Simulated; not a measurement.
**GaP: O on a P site**

What does O on a P site do to the electrons of GaP? The defect is relaxed in a supercell and its densities are compared with the perfect crystal's.

Method: DFT PBE, scalar-relativistic, plane waves, PAW.

## Step 1: The structure to begin with

The structure is cubic, space group F-43m (No. 216). Conventional cell: a = 5.451 Å, b = 5.451 Å, c = 5.451 Å, α = 90.00°, β = 90.00°, γ = 90.00°. Ga (site symmetry -43m) has 4 P at 2.36 Å as nearest neighbours. P (site symmetry -43m) is surrounded by 4 Ga at 2.36 Å.

Coordinates:

```
Ga P
1.0
     0.00000    8.17575    8.17575
     8.17575    0.00000    8.17575
     8.17575    8.17575    0.00000
Ga P
27 27
Direct
  0.00000 0.00000 0.00000
  0.00000 0.00000 0.33333
  0.00000 0.00000 0.66667
  0.00000 0.33333 0.00000
  0.00000 0.33333 0.33333
  0.00000 0.33333 0.66667
  0.00000 0.66667 0.00000
  0.00000 0.66667 0.33333
  0.00000 0.66667 0.66667
  0.33333 0.00000 0.00000
  0.33333 0.00000 0.33333
  0.33333 0.00000 0.66667
  0.33333 0.33333 0.00000
  0.33333 0.33333 0.33333
  0.33333 0.33333 0.66667
  0.33333 0.66667 0.00000
  0.33333 0.66667 0.33333
  0.33333 0.66667 0.66667
  0.66667 0.00000 0.00000
  0.66667 0.00000 0.33333
  0.66667 0.00000 0.66667
  0.66667 0.33333 0.00000
  0.66667 0.33333 0.33333
  0.66667 0.33333 0.66667
  0.66667 0.66667 0.00000
  0.66667 0.66667 0.33333
  0.66667 0.66667 0.66667
  0.08333 0.08333 0.08333
  0.08333 0.08333 0.41667
  0.08333 0.08333 0.75000
  0.08333 0.41667 0.08333
  0.08333 0.41667 0.41667
  0.08333 0.41667 0.75000
  0.08333 0.75000 0.08333
  0.08333 0.75000 0.41667
  0.08333 0.75000 0.75000
  0.41667 0.08333 0.08333
  0.41667 0.08333 0.41667
  0.41667 0.08333 0.75000
  0.41667 0.41667 0.08333
  0.41667 0.41667 0.41667
  0.41667 0.41667 0.75000
  0.41667 0.75000 0.08333
  0.41667 0.75000 0.41667
  0.41667 0.75000 0.75000
  0.75000 0.08333 0.08333
  0.75000 0.08333 0.41667
  0.75000 0.08333 0.75000
  0.75000 0.41667 0.08333
  0.75000 0.41667 0.41667
  0.75000 0.41667 0.75000
  0.75000 0.75000 0.08333
  0.75000 0.75000 0.41667
  0.75000 0.75000 0.75000
```

The runs take a perfect supercell of 54 atoms; the defect goes to fractional position (0.083, 0.083, 0.083).

## Step 2: The perfect supercell

input.yaml

```yaml
crystal:
  lattice:
    - [0.0, 8.17575, 8.17575]
    - [8.17575, 0.0, 8.17575]
    - [8.17575, 8.17575, 0.0]
  atoms:
    - { symbol: Ga, position: [0.0, 0.0, 0.0] }
    - { symbol: Ga, position: [0.0, 0.0, 0.333333] }
    - { symbol: Ga, position: [0.0, 0.0, 0.666667] }
    - { symbol: Ga, position: [0.0, 0.333333, 0.0] }
    - { symbol: Ga, position: [0.0, 0.333333, 0.333333] }
    - { symbol: Ga, position: [0.0, 0.333333, 0.666667] }
    - { symbol: Ga, position: [0.0, 0.666667, 0.0] }
    - { symbol: Ga, position: [0.0, 0.666667, 0.333333] }
    - { symbol: Ga, position: [0.0, 0.666667, 0.666667] }
    - { symbol: Ga, position: [0.333333, 0.0, 0.0] }
    - { symbol: Ga, position: [0.333333, 0.0, 0.333333] }
    - { symbol: Ga, position: [0.333333, 0.0, 0.666667] }
    - { symbol: Ga, position: [0.333333, 0.333333, 0.0] }
    - { symbol: Ga, position: [0.333333, 0.333333, 0.333333] }
    - { symbol: Ga, position: [0.333333, 0.333333, 0.666667] }
    - { symbol: Ga, position: [0.333333, 0.666667, 0.0] }
    - { symbol: Ga, position: [0.333333, 0.666667, 0.333333] }
    - { symbol: Ga, position: [0.333333, 0.666667, 0.666667] }
    - { symbol: Ga, position: [0.666667, 0.0, 0.0] }
    - { symbol: Ga, position: [0.666667, 0.0, 0.333333] }
    - { symbol: Ga, position: [0.666667, 0.0, 0.666667] }
    - { symbol: Ga, position: [0.666667, 0.333333, 0.0] }
    - { symbol: Ga, position: [0.666667, 0.333333, 0.333333] }
    - { symbol: Ga, position: [0.666667, 0.333333, 0.666667] }
    - { symbol: Ga, position: [0.666667, 0.666667, 0.0] }
    - { symbol: Ga, position: [0.666667, 0.666667, 0.333333] }
    - { symbol: Ga, position: [0.666667, 0.666667, 0.666667] }
    - { symbol: P, position: [0.083333, 0.083333, 0.083333] }
    - { symbol: P, position: [0.083333, 0.083333, 0.416667] }
    - { symbol: P, position: [0.083333, 0.083333, 0.75] }
    - { symbol: P, position: [0.083333, 0.416667, 0.083333] }
    - { symbol: P, position: [0.083333, 0.416667, 0.416667] }
    - { symbol: P, position: [0.083333, 0.416667, 0.75] }
    - { symbol: P, position: [0.083333, 0.75, 0.083333] }
    - { symbol: P, position: [0.083333, 0.75, 0.416667] }
    - { symbol: P, position: [0.083333, 0.75, 0.75] }
    - { symbol: P, position: [0.416667, 0.083333, 0.083333] }
    - { symbol: P, position: [0.416667, 0.083333, 0.416667] }
    - { symbol: P, position: [0.416667, 0.083333, 0.75] }
    - { symbol: P, position: [0.416667, 0.416667, 0.083333] }
    - { symbol: P, position: [0.416667, 0.416667, 0.416667] }
    - { symbol: P, position: [0.416667, 0.416667, 0.75] }
    - { symbol: P, position: [0.416667, 0.75, 0.083333] }
    - { symbol: P, position: [0.416667, 0.75, 0.416667] }
    - { symbol: P, position: [0.416667, 0.75, 0.75] }
    - { symbol: P, position: [0.75, 0.083333, 0.083333] }
    - { symbol: P, position: [0.75, 0.083333, 0.416667] }
    - { symbol: P, position: [0.75, 0.083333, 0.75] }
    - { symbol: P, position: [0.75, 0.416667, 0.083333] }
    - { symbol: P, position: [0.75, 0.416667, 0.416667] }
    - { symbol: P, position: [0.75, 0.416667, 0.75] }
    - { symbol: P, position: [0.75, 0.75, 0.083333] }
    - { symbol: P, position: [0.75, 0.75, 0.416667] }
    - { symbol: P, position: [0.75, 0.75, 0.75] }
basis:
  ecutwfc: 420
  fft_grid_basis: typed
kpoints:
  mp_grid: { grid: [1, 1, 1] }
hamiltonian:
  xc: pbe
  pseudopotentials: { kind: paw }
scf:
  occupations: { method: gaussian, width: 0.05 }
output:
  forces: true
  stress: false
  eigenvalues: true
  bader: false
  write_density: true
  volumetric_format: npy
```

On the command line:

```console
$ dft run input.yaml --threads 8 --pin off --max-ram 16384MiB --backend cpu --events-out ev --progress --plain --runs-dir out
```

The log of the run, cut to the lines that bear on the results:

```text
Warning: the atoms were moved onto the symmetric positions of the space group found under crystal.symmetry.tolerance 1.0e-5 (fractional; no operation is sought that the atoms, as they stand in a round, miss by more than twice it, and no atom is moved by as much as it), and the run uses [...]
Warning: RAYON_NUM_THREADS=8 ignored (pool sized by the plan → 8); use --threads N
[...]
Pseudopotentials: kind: paw
Pseudopotential: Ga, paw, valence charge 13, recommended cutoff 420 eV (normal), Ga.paw
Pseudopotential: P, paw, valence charge 5, recommended cutoff 420 eV (normal), P.paw
Functional definition: PBE
[...]
Crystal: 54 atoms, lattice volume = 1092.981 Å³
Basis set: ecut = 420 eV, 21331 PW (Γ), exchange–correlation on 160×160×160 points (8 copies of the dense FFT grid, shifted against one another)
[...]
k-points: 1
[...]
SCF iter   1: F=—  HF=-122554.375161 eV  |F-HF|=—  |Δ(HF+E_count)|=         —  Δρ=4.86e-3  dr2=3.73e-1  ethr=1.77e-3  ⟨swp⟩=9.0  Hψ=1367  notcnv=0
[...]
SCF iter   8: F=-122554.278903 eV  HF=-122554.278903 eV  |F-HF|=1.01e-8  |Δ(HF+E_count)|=   3.11e-7  Δρ=5.12e-7  dr2=1.90e-9  ethr=1.03e-11  ⟨swp⟩=2.0  Hψ=792  notcnv=0
[...]
SCF converged after 8 iterations
Free energy (F): -122554.278903 eV
[...]
E sigma→0 (E₀):  -122554.278903 eV
Fermi energy:    8.056502 eV
[...]
--- Forces (eV/Å), atoms counted from 1 ---
  atom   1  Ga     0.00000000     0.00000000     0.00000000
  atom   2  Ga     0.00000000    -0.00000000     0.00000000
  atom   3  Ga     0.00000000     0.00000000     0.00000000
  atom   4  Ga     0.00000000    -0.00000000     0.00000000
  atom   5  Ga     0.00000000    -0.00000000     0.00000000
  atom   6  Ga     0.00000000     0.00000000     0.00000000
  atom   7  Ga     0.00000000    -0.00000000     0.00000000
  atom   8  Ga     0.00000000    -0.00000000     0.00000000
[...]
--- Band table (eV) ---
[...]
```

Run time: 1.6 s. Hardware: 8 threads of AMD EPYC 9R45 (Zen 5), shared host; peak memory 1.4 GiB.

(Part 1 of 4 ends here.)
